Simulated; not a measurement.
# GaH₄+ (singlet): one geometry, many settings at scale of all distances = 1.998

What do other methods and options give for GaH₄+ (singlet) at this geometry, and how long do they take?

Program: an electronic-structure code, Gaussian basis. Level of theory: the settings change from run to run. These are calculated values, not measurements.

13 further runs of the same task are left out: 6 for a known fault of the program, 7 that didn't finish.

## (1) The system

The geometry derives from a PBE0/def2-TZVP stationary point (not a proven minimum). All distances are scaled together. No spin-orbit coupling is included. The filled d shell of Ga may be among the frozen orbitals whatever the setting's name suggests; the logs give the count.

5 atoms, charge 1, spin multiplicity 1.

Atoms are counted from 1 here; the program's logs count them from 0.

No contacts short enough for the rule that draws bonds.

## (2) CISD/6-31G

in.yaml

```yaml
crystal:
  periodic: [false, false, false]
  atoms:
    - {symbol: Ga, position_ang: [0.000000, 0.000000, -0.110277]}
    - {symbol: H, position_ang: [0.000000, 3.038305, -0.395433]}
    - {symbol: H, position_ang: [0.000000, 0.764279, 4.209567]}
    - {symbol: H, position_ang: [0.000000, -3.038305, -0.395433]}
    - {symbol: H, position_ang: [0.000000, -0.764279, 4.209567]}
basis:
  gaussian: {orbitals: 6-31G}
total_charge: 1
correlation: {active_space: {ras: {orbitals: [3, 0, 20], electrons: 6, max_holes: 2, max_particles: 2}, fixed_orbitals: true}}
```

The run is started by

```sh
> dft run in.yaml --threads 1 --pin off --events-out ev --progress --plain --max-ram 2393MiB
```

Standard output:

```text
Functional definition: HF
  name "HF"
  cite "Fock, Z. Phys. 61, 126 (1930) doi:10.1007/BF01340294"
  parent pbe
  exchange = exact_x
  correlation = 0
387 factors; integrals over basis functions are off by at most 4.7e-4 eV
mean field evaluation 1: about -52368.1811 eV, gradient 3.7e0 eV
mean field evaluation 2: about -52368.1875 eV, gradient 3.7e0 eV
mean field evaluation 4: about -52368.4148 eV, gradient 8.5e-1 eV
mean field evaluation 8: about -52368.4331 eV, gradient 3.1e-5 eV
mean field -52368.43305161 eV, -1924.5044180477 hartree, gradient 2.0e-6 eV, S^2 0.000000; 0 other end points of the search recorded, 0 dependent functions left out
reference -52368.43305161 eV, -1924.5044180477 hartree; 17, 17 occupied and 20, 20 virtual orbitals, 387 factors
state -52374.44183550 eV, -1924.7252367830 hartree
Total energy: -52374.44183550 eV, -1924.7252367830 hartree
```

Run time: 0.45 s. Hardware: 1 thread of Arm Neoverse V2, shared host.

From the report: 1,665 determinants.

## (3) CCSD(T) on RHF/cc-pVDZ

in.yaml, as its differences from that of step 2:

```diff
@@ -9,4 +9,5 @@
 basis:
-  gaussian: {orbitals: 6-31G}
+  gaussian: {orbitals: cc-pVDZ, point_charges: [{charge: 1.00, position_ang: [4.778, -0.140, -0.947]}]}
 total_charge: 1
-correlation: {active_space: {ras: {orbitals: [3, 0, 20], electrons: 6, max_holes: 2, max_particles: 2}, fixed_orbitals: true}}
+magnetization: {spin_polarized: false}
+correlation: {method: ccsd_t, electrons: outside_noble_gas}
```

The command is unchanged.

Standard output, cut to the lines that bear on the results:

```text
Functional definition: HF
  name "HF"
  cite "Fock, Z. Phys. 61, 126 (1930) doi:10.1007/BF01340294"
  parent pbe
[...]
497 factors; integrals over basis functions are off by at most 1.3e-3 eV
[...]
mean field -52373.68762593 eV, -1924.6975200925 hartree, gradient 2.5e-6 eV, S^2 0.000000; 1 other end points of the search recorded, 0 dependent functions left out; unrestricted orbitals would lower it
[...]
determinant -52373.68762593 eV, -1924.6975200925 hartree, with singles and doubles -52379.77094042 eV, -1924.9210777764 hartree
determinant -52371.66797336 eV, -1924.6232992294 hartree, with singles and doubles -52379.65056722 eV, -1924.9166541431 hartree
determinant -52373.68762593 eV, -1924.6975200925 hartree, with singles and doubles -52381.25108129 eV, -1924.9754719503 hartree
determinant -52371.66797336 eV, -1924.6232992294 hartree, with singles and doubles -52381.30244108 eV, -1924.9773593876 hartree
[...]
unrestricted determinant -52379.24018300 eV, -1924.9015728013 hartree, S^2 1.6076
14 core orbitals not correlated: weight in the atoms' cores, before any rotation towards them, 1.000 or more for the frozen orbitals, at most 0.000 for the correlated occupied ones
reference -52371.66797336 eV, -1924.6232992295 hartree; 3, 3 occupied and 30, 30 virtual orbitals, 497 factors
second order -11.48946272 eV of doubles, -0.00000000 eV of singles
cycle   1  -4.31173575 eV  change    -1.7e0 eV  update   1.9e-1
[...]
cycle  24  -9.63446302 eV  change    4.0e-6 eV  update   5.4e-7
perturbative correction -0.06466670 eV, -0.0023764572 hartree
WARN: these amplitudes may be one of several solutions (largest doubles amplitude 1.05, level shift 14.36 eV)
Total energy: -52381.36710307 eV, -1924.9797356722 hartree
```

Wall time 2 s (1 thread of Arm Neoverse V2, shared host).

From the report: correlation -9.6991 eV; T1 0.058; largest double amplitude 1.05. The report flags that the cluster equations may have other roots.

## (4) CCSDT(Q)/B on RHF/def2-SVP

in.yaml, as its differences from that of step 3:

```diff
@@ -9,5 +9,6 @@
 basis:
-  gaussian: {orbitals: cc-pVDZ, point_charges: [{charge: 1.00, position_ang: [4.778, -0.140, -0.947]}]}
+  gaussian: {orbitals: def2-SVP}
 total_charge: 1
 magnetization: {spin_polarized: false}
-correlation: {method: ccsd_t, electrons: outside_noble_gas}
+correlation: {method: ccsdt_q_b, electrons: outside_noble_gas}
+scf: {lower_state_search: off}
```

The command is unchanged.

Standard output, cut to the lines that bear on the results:

```text
Functional definition: HF
  name "HF"
  cite "Fock, Z. Phys. 61, 126 (1930) doi:10.1007/BF01340294"
  parent pbe
[...]
788 factors; integrals over basis functions are off by at most 1.3e-7 eV
[...]
mean field -52370.53661660 eV, -1924.5817226355 hartree, gradient 1.2e-6 eV, S^2 0.000000; 0 other end points of the search recorded, 0 dependent functions left out
14 core orbitals not correlated: weight in the atoms' cores, before any rotation towards them, 1.000 or more for the frozen orbitals, at most 0.000 for the correlated occupied ones
reference -52370.53661660 eV, -1924.5817226355 hartree; 3, 3 occupied and 35, 35 virtual orbitals, 788 factors
second order -4.69415382 eV of doubles, -0.00000000 eV of singles
cycle   1  -3.56759664 eV  change    -1.3e0 eV  update   1.7e-1
[...]
cycle  30  -7.73804146 eV  change   -1.1e-7 eV  update   4.1e-8
perturbative correction 0.03746976 eV, 0.0013769881 hartree
WARN: these amplitudes may be one of several solutions (largest doubles amplitude 1.04, level shift 9.07 eV)
Total energy: -52378.23718831 eV, -1924.8647134260 hartree
Checks for a lower state left out: stability, starts, cluster_reference, orbital_swaps, neighbouring_geometries, increment
```

Wall time 4.9 s (1 thread of Arm Neoverse V2, shared host).

From the report: correlation -7.7006 eV; T1 0.146; largest double amplitude 1.04. The report flags that the cluster equations may have other roots.

## (5) NEVPT2(2,6)/cc-pVDZ

in.yaml, as its differences from that of step 4:

```diff
@@ -9,6 +9,4 @@
 basis:
-  gaussian: {orbitals: def2-SVP}
+  gaussian: {orbitals: cc-pVDZ}
 total_charge: 1
-magnetization: {spin_polarized: false}
-correlation: {method: ccsdt_q_b, electrons: outside_noble_gas}
-scf: {lower_state_search: off}
+correlation: {method: sc_nevpt2, electrons: outside_noble_gas, active_space: {window: {electrons: 2, orbitals: 6}}}
```

Same command.

Standard output:

```text
Functional definition: HF
  name "HF"
  cite "Fock, Z. Phys. 61, 126 (1930) doi:10.1007/BF01340294"
  parent pbe
  exchange = exact_x
  correlation = 0
497 factors; integrals over basis functions are off by at most 1.3e-3 eV
mean field evaluation 1: about -52376.2118 eV, gradient 3.7e0 eV
mean field evaluation 2: about -52376.2168 eV, gradient 3.7e0 eV
mean field evaluation 4: about -52376.4451 eV, gradient 7.1e-1 eV
mean field evaluation 8: about -52376.4586 eV, gradient 1.6e-3 eV
mean field -52376.45855144 eV, -1924.7993497266 hartree, gradient 1.3e-6 eV, S^2 0.000000; 0 other end points of the search recorded, 0 dependent functions left out; unrestricted orbitals would lower it
reference -52376.45855144 eV, -1924.7993497266 hartree; 17, 17 occupied and 30, 30 virtual orbitals, 497 factors
state -52381.54791423 eV, -1924.9863803595 hartree
state -52381.54791423 eV, -1924.9863803595 hartree; corrected -52383.11390237 eV, -1925.0439293623 hartree
WARN: 4 active orbitals are nearly empty or full. The corrections depend on them more than the energy does, and are more stable in an active space without them
Total energy: -52383.11390237 eV, -1925.0439293623 hartree
```

Wall time 13 s (1 thread of Arm Neoverse V2, shared host).

From the report: 36 determinants; active occupations 1.07, 0.93, 0.00, 0.00, 0.00, 0.00. The report marks this result as in doubt.

## (6) BCCD on UHF/aug-cc-pVDZ

in.yaml, as its differences from that of step 5:

```diff
@@ -9,4 +9,6 @@
 basis:
-  gaussian: {orbitals: cc-pVDZ}
+  gaussian: {orbitals: aug-cc-pVDZ, point_charges: [{charge: 0.50, position_ang: [4.900, -0.689, 0.342]}]}
 total_charge: 1
-correlation: {method: sc_nevpt2, electrons: outside_noble_gas, active_space: {window: {electrons: 2, orbitals: 6}}}
+magnetization: {spin_polarized: true, initial_magnetization: 0}
+correlation: {method: bccd, electrons: outside_noble_gas}
+output: {forces: true}
```

Same command.

Standard output, cut to the lines that bear on the results:

```text
Functional definition: HF
  name "HF"
  cite "Fock, Z. Phys. 61, 126 (1930) doi:10.1007/BF01340294"
  parent pbe
[...]
745 factors; integrals over basis functions are off by at most 8.4e-4 eV
[...]
mean field -52380.79884047 eV, -1924.9588524066 hartree, gradient 1.9e-6 eV, S^2 1.600507; 11 other end points of the search recorded, 0 dependent functions left out
determinant -52380.79884047 eV, -1924.9588524066 hartree, with singles and doubles -52382.89905083 eV, -1925.0360337137 hartree
determinant -52380.79865027 eV, -1924.9588454168 hartree, with singles and doubles -52382.89927470 eV, -1925.0360419409 hartree
determinant -52379.22214073 eV, -1924.9009097599 hartree, with singles and doubles -52380.30074928 eV, -1924.9405478929 hartree
determinant -52380.79884047 eV, -1924.9588524066 hartree, with singles and doubles -52382.96280950 eV, -1925.0383768017 hartree
[...]
reference -52380.79884047 eV, -1924.9588524066 hartree; 3, 3 occupied and 55, 55 virtual orbitals, 745 factors
second order -0.96340192 eV of doubles, -0.00000000 eV of singles
cycle   1  -2.55433108 eV  change   -3.9e-1 eV  update   9.2e-2
[...]
cycle  23  -2.16421763 eV  change    1.1e-6 eV  update   6.9e-7
[...]
Total energy: -52382.96305810 eV, -1925.0383859377 hartree
Atom 0 at     0.000000     0.000000    -0.110277 Å, force    -0.261047     0.042941     0.015979 eV/Å
Atom 1 at     0.000000     3.038305    -0.395433 Å, force    -0.002805    -0.046318     0.004824 eV/Å
Atom 2 at     0.000000     0.764279     4.209567 Å, force     0.002005    -3.384237    -0.025583 eV/Å
Atom 3 at     0.000000    -3.038305    -0.395433 Å, force    -0.003755     0.040080     0.004079 eV/Å
Atom 4 at     0.000000    -0.764279     4.209567 Å, force    -0.000190     3.383976    -0.025813 eV/Å
Dipole moment:    -0.084714     0.014865    -0.167794 e Å
```

Run time: 17 s. Hardware: 1 thread of Arm Neoverse V2, shared host; peak memory 0.41 GiB.

From the report: ⟨S²⟩ of the determinant 1.601 (pure singlet: 0.00); correlation -2.1642 eV; largest double amplitude 0.19. The determinant is far from a pure spin state, so its energy mixes those of several spin states (harmless only where they are near-degenerate, as at dissociation).

## (7) MP2 on UHF/cc-pVDZ

in.yaml, as its differences from that of step 6:

```diff
@@ -9,6 +9,5 @@
 basis:
-  gaussian: {orbitals: aug-cc-pVDZ, point_charges: [{charge: 0.50, position_ang: [4.900, -0.689, 0.342]}]}
+  gaussian: {orbitals: cc-pVDZ, fitting: {mean_field: def2-universal-jkfit}}
 total_charge: 1
 magnetization: {spin_polarized: true, initial_magnetization: 0}
-correlation: {method: bccd, electrons: outside_noble_gas}
-output: {forces: true}
+correlation: {method: mp2, electrons: valence}
```

Launched as before.

Standard output, cut to the lines that bear on the results:

```text
Functional definition: HF
  name "HF"
  cite "Fock, Z. Phys. 61, 126 (1930) doi:10.1007/BF01340294"
  parent pbe
[...]
338 factors; integrals over basis functions are off by at most 6.3e-1 eV
[...]
mean field -52382.12820521 eV, -1925.0077056598 hartree, gradient 2.0e-6 eV, S^2 1.610511; 18 other end points of the search recorded, 0 dependent functions left out
9 core orbitals not correlated: weight in the atoms' cores, before any rotation towards them, 1.000 or more for the frozen orbitals, at most 0.000 for the correlated occupied ones
reference -52382.12820521 eV, -1925.0077056598 hartree; 8, 8 occupied and 30, 30 virtual orbitals, 338 factors
second order -1.28288261 eV of doubles, -0.00000000 eV of singles
Total energy: -52383.41108782 eV, -1925.0548507262 hartree
```

Wall time 1.9 s (1 thread of Arm Neoverse V2, shared host).

From the report: ⟨S²⟩ of the determinant 1.611 (pure singlet: 0.00). The determinant is far from a pure spin state, so its energy mixes those of several spin states (harmless only where they are near-degenerate, as at dissociation).

## (8) NEVPT2(4,9)/6-31G*

in.yaml, as its differences from that of step 7:

```diff
@@ -9,5 +9,5 @@
 basis:
-  gaussian: {orbitals: cc-pVDZ, fitting: {mean_field: def2-universal-jkfit}}
+  gaussian: {orbitals: "6-31G*"}
 total_charge: 1
-magnetization: {spin_polarized: true, initial_magnetization: 0}
-correlation: {method: mp2, electrons: valence}
+correlation: {method: sc_nevpt2, electrons: outside_noble_gas, active_space: {window: {electrons: 4, orbitals: 9}, states: [{multiplicity: 1, weights: [1, 1, 1]}], root: 2}}
+scf: {lower_state_search: off}
```

The command is unchanged.

Standard output, cut to the lines that bear on the results:

```text
Functional definition: HF
  name "HF"
  cite "Fock, Z. Phys. 61, 126 (1930) doi:10.1007/BF01340294"
  parent pbe
[...]
705 factors; integrals over basis functions are off by at most 2.0e-7 eV
[...]
mean field -52369.59939760 eV, -1924.5472804724 hartree, gradient 2.2e-6 eV, S^2 0.000000; 0 other end points of the search recorded, 0 dependent functions left out
reference -52369.59939760 eV, -1924.5472804724 hartree; 17, 17 occupied and 26, 26 virtual orbitals, 705 factors
state -52376.20772086 eV, -1924.7901318728 hartree
state -52373.68563937 eV, -1924.6974470877 hartree
state -52369.06986739 eV, -1924.5278205962 hartree
state -52376.20772086 eV, -1924.7901318728 hartree; corrected -52376.78420736 eV, -1924.8113173609 hartree
state -52373.68563937 eV, -1924.6974470877 hartree; corrected -52374.25617596 eV, -1924.7184139208 hartree
state -52369.06986739 eV, -1924.5278205962 hartree; corrected -52369.91872962 eV, -1924.5590157077 hartree
WARN: 1 active orbitals are nearly empty or full. The corrections depend on them more than the energy does, and are more stable in an active space without them
Total energy: -52369.91872962 eV, -1924.5590157077 hartree
Checks for a lower state left out: stability, starts, cluster_reference, orbital_swaps, neighbouring_geometries, increment
```

It took 7.5 s on 1 thread of Arm Neoverse V2, shared host.

From the report: 1,296 determinants; active occupations (of the averaged states) 1.27, 1.20, 0.97, 0.40, 0.15, 0.00, 0.00, 0.00, 0.00. The report marks this result as in doubt.

## (9) BCCD(T) on UHF/6-31G

in.yaml, as its differences from that of step 8:

```diff
@@ -9,5 +9,5 @@
 basis:
-  gaussian: {orbitals: "6-31G*"}
+  gaussian: {orbitals: 6-31G}
 total_charge: 1
-correlation: {method: sc_nevpt2, electrons: outside_noble_gas, active_space: {window: {electrons: 4, orbitals: 9}, states: [{multiplicity: 1, weights: [1, 1, 1]}], root: 2}}
-scf: {lower_state_search: off}
+magnetization: {spin_polarized: true, initial_magnetization: 0}
+correlation: {method: bccd_t, electrons: outside_noble_gas}
```

The command is unchanged.

Standard output, cut to the lines that bear on the results:

```text
Functional definition: HF
  name "HF"
  cite "Fock, Z. Phys. 61, 126 (1930) doi:10.1007/BF01340294"
  parent pbe
[...]
387 factors; integrals over basis functions are off by at most 4.7e-4 eV
[...]
mean field -52374.10808740 eV, -1924.7129717664 hartree, gradient 1.9e-6 eV, S^2 1.621919; 21 other end points of the search recorded, 0 dependent functions left out
determinant -52374.10808740 eV, -1924.7129717664 hartree, with singles and doubles -52375.79403133 eV, -1924.7749290631 hartree
determinant -52374.10787006 eV, -1924.7129637793 hartree, with singles and doubles -52375.79386345 eV, -1924.7749228937 hartree
determinant -52372.52706064 eV, -1924.6548701045 hartree, with singles and doubles -52373.47900776 eV, -1924.6898535160 hartree
determinant -52369.33248800 eV, -1924.5374717255 hartree, with singles and doubles -52370.96330334 eV, -1924.5974030837 hartree
determinant -52369.30006199 eV, -1924.5362800915 hartree, with singles and doubles -52370.94101040 eV, -1924.5965838332 hartree
determinant -52367.56189268 eV, -1924.4724035476 hartree, with singles and doubles -52373.14140275 eV, -1924.6774467607 hartree
determinant -52374.10808740 eV, -1924.7129717664 hartree, with singles and doubles -52375.99617781 eV, -1924.7823578092 hartree
determinant -52374.10787006 eV, -1924.7129637793 hartree, with singles and doubles -52375.99618626 eV, -1924.7823581197 hartree
14 core orbitals not correlated: weight in the atoms' cores, before any rotation towards them, 1.000 or more for the frozen orbitals, at most 0.000 for the correlated occupied ones
reference -52374.10808740 eV, -1924.7129717664 hartree; 3, 3 occupied and 20, 20 virtual orbitals, 387 factors
second order -0.71274890 eV of doubles, -0.00000000 eV of singles
cycle   1  -2.36486450 eV  change   -4.8e-1 eV  update   9.3e-2
[...]
cycle  21  -1.88821222 eV  change    3.4e-6 eV  update   4.2e-6
perturbative correction -0.00080172 eV, -0.0000294627 hartree
Total energy: -52375.99710134 eV, -1924.7823917482 hartree
```

It took 2.6 s on 1 thread of Arm Neoverse V2, shared host.

From the report: ⟨S²⟩ of the determinant 1.622 (pure singlet: 0.00); correlation -1.8890 eV; largest double amplitude 0.30. The determinant is far from a pure spin state, so its energy mixes those of several spin states (harmless only where they are near-degenerate, as at dissociation).

## (10) CCSD/def2-SVP

in.yaml, as its differences from that of step 9:

```diff
@@ -9,5 +9,6 @@
 basis:
-  gaussian: {orbitals: 6-31G}
+  gaussian: {orbitals: def2-SVP}
 total_charge: 1
-magnetization: {spin_polarized: true, initial_magnetization: 0}
-correlation: {method: bccd_t, electrons: outside_noble_gas}
+magnetization: {spin_polarized: false}
+hamiltonian: {xc: {name: B3LYP}, pseudopotentials: {relativity: scalar}}
+correlation: {method: ccsd, electrons: outside_noble_gas}
```

Same command.

Standard output, cut to the lines that bear on the results:

```text
Functional definition: B3LYP
  name "B3LYP"
  cite "Stephens, Devlin, Chabalowski & Frisch, J. Phys. Chem. 98, 11623 (1994) doi:10.1021/j100096a001"
  cite "Becke, Phys. Rev. A 38, 3098 (1988) doi:10.1103/PhysRevA.38.3098"
  cite "Lee, Yang & Parr, Phys. Rev. B 37, 785 (1988) doi:10.1103/PhysRevB.37.785"
  cite "Vosko, Wilk & Nusair, Can. J. Phys. 58, 1200 (1980) doi:10.1139/p80-159"
[...]
526 factors; integrals over basis functions are off by at most 7.5e-4 eV
[...]
mean field -52829.38260017 eV, -1941.4440015148 hartree, gradient 1.7e-6 eV, S^2 0.000000; 3 other end points of the search recorded, 0 dependent functions left out; unrestricted orbitals would lower it
[...]
unrestricted determinant -52785.88711331 eV, -1939.8455718546 hartree, S^2 1.6114
14 core orbitals not correlated: weight in the atoms' cores, before any rotation towards them, 1.000 or more for the frozen orbitals, at most 0.000 for the correlated occupied ones
reference -52779.48140738 eV, -1939.6101665037 hartree; 3, 3 occupied and 35, 35 virtual orbitals, 526 factors
second order -6.93414547 eV of doubles, -0.31284176 eV of singles
cycle   1  -4.05112399 eV  change    -1.4e0 eV  update   1.6e-1
[...]
cycle  24  -8.20384178 eV  change   -3.5e-8 eV  update   4.8e-7
WARN: these amplitudes may be one of several solutions (largest doubles amplitude 0.94, level shift 13.03 eV)
Total energy: -52787.68524916 eV, -1939.9116521285 hartree
Relativity: scalar
```

It took 2.3 s on 1 thread of Arm Neoverse V2, shared host.

From the report: correlation -8.2038 eV; T1 0.081; largest double amplitude 0.94. The orbitals are Kohn-Sham ones, so correlation energy and T1 don't compare with those on Hartree-Fock orbitals. The report flags that the cluster equations may have other roots.

## (11) All runs side by side

Where basis and cores are those of an earlier FCI/cc-pVDZ run (-52384.2150 eV), and the state is the same kind, the miss against it is given. † marks a result that the program doubts.

| level | correlated | functions | energy (eV) | from FCI (meV) | time |
| --- | --- | --- | --- | --- | --- |
| CISD/6-31G | outside noble gas | 37 | -52374.4418 |  | 0.45 s |
| CCSD(T) on RHF/cc-pVDZ (beside a point charge) † | outside noble gas | 47 | -52381.3671 |  | 2 s |
| CCSDT(Q)/B on RHF/def2-SVP † | outside noble gas | 52 | -52378.2372 |  | 4.9 s |
| NEVPT2(2,6)/cc-pVDZ † | outside noble gas | 47 | -52383.1139 | 1101.0 | 13 s |
| BCCD on UHF/aug-cc-pVDZ (beside a point charge) | outside noble gas | 72 | -52382.9631 |  | 17 s |
| MP2 on UHF/cc-pVDZ | valence | 47 | -52383.4111 |  | 1.9 s |
| NEVPT2(4,9)/6-31G* (excited root 2 of an average) † | outside noble gas | 43 | -52369.9187 |  | 7.5 s |
| BCCD(T) on UHF/6-31G | outside noble gas | 37 | -52375.9971 |  | 2.6 s |
| CCSD/def2-SVP (on B3LYP orbitals, relativity set) † | outside noble gas | 52 | -52787.6852 |  | 2.3 s |

## (12) Results

```
quantity                                                  value
    runs                                                      9
quickest                                     CISD/6-31G, 0.45 s
 slowest  BCCD on UHF/aug-cc-pVDZ (beside a point charge), 17 s
```

In words: Total energies in different bases, with other cores or another treatment of relativity can't be set against each other. BCCD on UHF/aug-cc-pVDZ (beside a point charge) took 37 times as long as CISD/6-31G; the jobs differ in more than the method.
